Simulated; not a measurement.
# ThSiS (I4/mmm): the equilibrium volume, part 3 of 3

Aim: the volume at which the pressure of ThSiS (I4/mmm) vanishes.

DFT PBEsol, scalar-relativistic, plane waves, PAW. The steps go on from the part before.

## Step 6: Stepping to 21.114 Å³/atom, shape and atoms relaxed (PBEsol, 6×6×6 mesh)

Contents of input.yaml:

```yaml
crystal:
  lattice:
    - [-1.9324859544, 1.9324859544, 8.4807130152]
    - [1.9324859544, -1.9324859544, 8.4807130152]
    - [1.9324859544, 1.9324859544, -8.4807130152]
  atoms:
    - { symbol: S, position: [0.6872338403, 0.6872338403, 0.0] }
    - { symbol: S, position: [0.3127661597, 0.3127661597, 0.0] }
    - { symbol: Si, position: [0.0, 0.5, 0.5] }
    - { symbol: Si, position: [0.5, 0.0, 0.5] }
    - { symbol: Th, position: [0.8617995897, 0.8617995897, 0.0] }
    - { symbol: Th, position: [0.1382004103, 0.1382004103, 0.0] }
basis:
  ecutwfc: 420
  ecutrho_ratio: 4
kpoints:
  mp_grid: { grid: [6, 6, 6] }
hamiltonian:
  xc: pbesol
scf:
  occupations: { method: gaussian, width: 0.05 }
output:
  forces: true
  stress: true
  eigenvalues: true
relax:
  f_tol: 0.01
  max_steps: 40
  cell: { stress_tol: 0.1, fix: [volume] }
```

On the command line:

```
$ dft run input.yaml --threads 8 --pin off --max-ram 12288MiB --backend cpu --events-out ev --progress --plain --runs-dir out
```

Standard output, cut to the lines that bear on the results:

```text
Warning: RAYON_NUM_THREADS=8 ignored (pool sized by the plan → 8); use --threads N
[...]
Pseudopotentials: kind: paw
Pseudopotential: S, paw, valence charge 6, recommended cutoff 420 eV (normal), S.paw
Pseudopotential: Si, paw, valence charge 4, recommended cutoff 420 eV (normal), Si.paw
Pseudopotential: Th, paw, valence charge 12, recommended cutoff 420 eV (normal), Th.paw
Functional definition: PBEsol
[...]
Crystal: 6 atoms, lattice volume = 126.685 Å³
[...]
    - [1.932984991816428, 1.932984991816428, -8.476334660666117]
  atoms:
    - { symbol: S, position: [0.6875418093279999, 0.6875418093279999, -8.925909150621484e-36] }
    - { symbol: S, position: [0.312458190672, 0.312458190672, -2.85346156035803e-36] }
    - { symbol: Si, position: [-8.522885363862576e-21, 0.5, 0.5] }
    - { symbol: Si, position: [0.5, -8.522885363862581e-21, 0.5] }
    - { symbol: Th, position: [0.8614467902661969, 0.8614467902661969, 6.030055837484818e-37] }
    - { symbol: Th, position: [0.138553209733803, 0.138553209733803, 9.418412185802648e-36] }
```

Wall time 3.8 s (8 threads of Intel Xeon 6975P-C (Granite Rapids), shared host); peak memory 0.65 GiB.

How the relaxation went:

| step | energy from step 1 (meV/atom) | largest force component (eV/Å) | pressure (GPa) | volume (Å³/atom) |
| --- | --- | --- | --- | --- |
| 1 | 0.0 | 0.062 | 0.06 | 21.114 |
| 2 | 0.4 | 0.162 | -0.08 | 21.114 |
| 3 | -0.1 | 0.005 | 0.01 | 21.114 |
| 4 | -0.1 | 0.005 | 0.01 | 21.114 |

Step 1 is the start. Step 2 was tried and not accepted. Step 4 repeats the geometry before it on a plane-wave basis chosen anew for the final cell, which leaves the energy as it was.

Read off: volume 21.114 Å³/atom, pressure 0.01 GPa, no gap.

## Step 7: The same volume on a finer mesh, shape and atoms relaxed

Contents of input.yaml:

```yaml
crystal:
  lattice:
    - [-1.9329849918, 1.9329849918, 8.4763346607]
    - [1.9329849918, -1.9329849918, 8.4763346607]
    - [1.9329849918, 1.9329849918, -8.4763346607]
  atoms:
    - { symbol: S, position: [0.6875418093, 0.6875418093, 0.0] }
    - { symbol: S, position: [0.3124581907, 0.3124581907, 0.0] }
    - { symbol: Si, position: [0.0, 0.5, 0.5] }
    - { symbol: Si, position: [0.5, 0.0, 0.5] }
    - { symbol: Th, position: [0.8614467903, 0.8614467903, 0.0] }
    - { symbol: Th, position: [0.1385532097, 0.1385532097, 0.0] }
basis:
  ecutwfc: 420
  ecutrho_ratio: 4
kpoints:
  mp_grid: { grid: [8, 8, 8] }
hamiltonian:
  xc: pbesol
scf:
  occupations: { method: gaussian, width: 0.05 }
output:
  forces: true
  stress: true
  eigenvalues: true
relax:
  f_tol: 0.01
  max_steps: 40
  cell: { stress_tol: 0.1, fix: [volume] }
```

On the command line:

```
$ dft run input.yaml --threads 8 --pin off --max-ram 12288MiB --backend cpu --events-out ev --progress --plain --runs-dir out
```

Standard output, cut to the lines that bear on the results:

```text
Warning: RAYON_NUM_THREADS=8 ignored (pool sized by the plan → 8); use --threads N
[...]
Pseudopotentials: kind: paw
Pseudopotential: S, paw, valence charge 6, recommended cutoff 420 eV (normal), S.paw
Pseudopotential: Si, paw, valence charge 4, recommended cutoff 420 eV (normal), Si.paw
Pseudopotential: Th, paw, valence charge 12, recommended cutoff 420 eV (normal), Th.paw
Functional definition: PBEsol
[...]
Crystal: 6 atoms, lattice volume = 126.685 Å³
[...]
  atoms:
    - { symbol: S, position: [0.6873818211776969, 0.6873818211776969, 1.5891970251810965e-35] }
    - { symbol: S, position: [0.3126181788223031, 0.3126181788223031, -1.0894544041091923e-35] }
    - { symbol: Si, position: [-8.527287763600152e-21, 0.5, 0.5] }
    - { symbol: Si, position: [0.5, -8.52728776360016e-21, 0.5] }
    - { symbol: Th, position: [0.8610661527530457, 0.8610661527530457, -7.862033704652083e-36] }
    - { symbol: Th, position: [0.13893384724695435, 0.13893384724695435, 1.1834812442842093e-36] }
```

It took 6.1 s on 8 threads of Intel Xeon 6975P-C (Granite Rapids), shared host; peak memory 0.75 GiB.

How the relaxation went:

| step | energy from step 1 (meV/atom) | largest force component (eV/Å) | pressure (GPa) | volume (Å³/atom) |
| --- | --- | --- | --- | --- |
| 1 | 0.0 | 0.064 | 0.03 | 21.114 |
| 2 | 0.3 | 0.144 | -0.07 | 21.114 |
| 3 | -0.1 | 0.006 | 0.00 | 21.114 |
| 4 | -0.1 | 0.006 | 0.00 | 21.114 |

Step 1 is the start. Step 2 was tried and not accepted. Step 4 repeats the geometry before it on a plane-wave basis chosen anew for the final cell, which leaves the energy as it was.

Read off: volume 21.114 Å³/atom, pressure 0.00 GPa, metallic.

## Step 8: Pressure against volume so far

| step | level | mesh | relaxed | volume (Å³/atom) | pressure (GPa) |
| --- | --- | --- | --- | --- | --- |
| 2 | PBEsol | 6×6×6 | nothing | 23.961 | -11.02 |
| 3 | PBEsol | 6×6×6 | shape, atoms | 23.961 | -10.80 |
| 4 | PBEsol | 6×6×6 | shape, atoms | 22.763 | -7.21 |
| 5 | PBEsol | 6×6×6 | shape, atoms | 21.625 | -2.56 |
| 6 | PBEsol | 6×6×6 | shape, atoms | 21.114 | 0.01 |
| 7 | PBEsol | 8×8×8 | shape, atoms | 21.114 | 0.00 |

The cell before and after:

| cell as typed | before | after | change |
| --- | --- | --- | --- |
| a (Å) | 9.303 | 8.902 | -4.3 % |
| b (Å) | 9.303 | 8.902 | -4.3 % |
| c (Å) | 9.303 | 8.902 | -4.3 % |
| α (°) | 154.99 | 154.91 | -0.08° |
| β (°) | 154.99 | 154.91 | -0.08° |
| γ (°) | 35.66 | 35.78 | +0.12° |
| volume (Å³/atom) | 23.961 | 21.114 | -11.9 % |
| shortest distance (Å) | 2.849 | 2.734 | -4.0 % |
| space group | I4/mmm | I4/mmm | same |

## Step 9: What came out

The summary covers parts 1 to 3. Changes of volume or cell count from the first structure of part 1.

| quantity | value |
| --- | --- |
| volume | 21.114 Å³/atom |
| pressure | 0.00 GPa |
| conventional cell | a = 3.867 Å, b = 3.867 Å, c = 16.942 Å, α = 90.00°, β = 90.00°, γ = 90.00° |
| gap on the mesh | none (metal) |

Over the 6 runs shown the cell moved from 23.96 to 21.11 Å³/atom, a change of -11.9 %, where the pressure is zero within 0.01 GPa. Spin–orbit coupling is left out, though the cell holds Th; in elements this heavy it can shift levels and gaps by tenths of an eV.
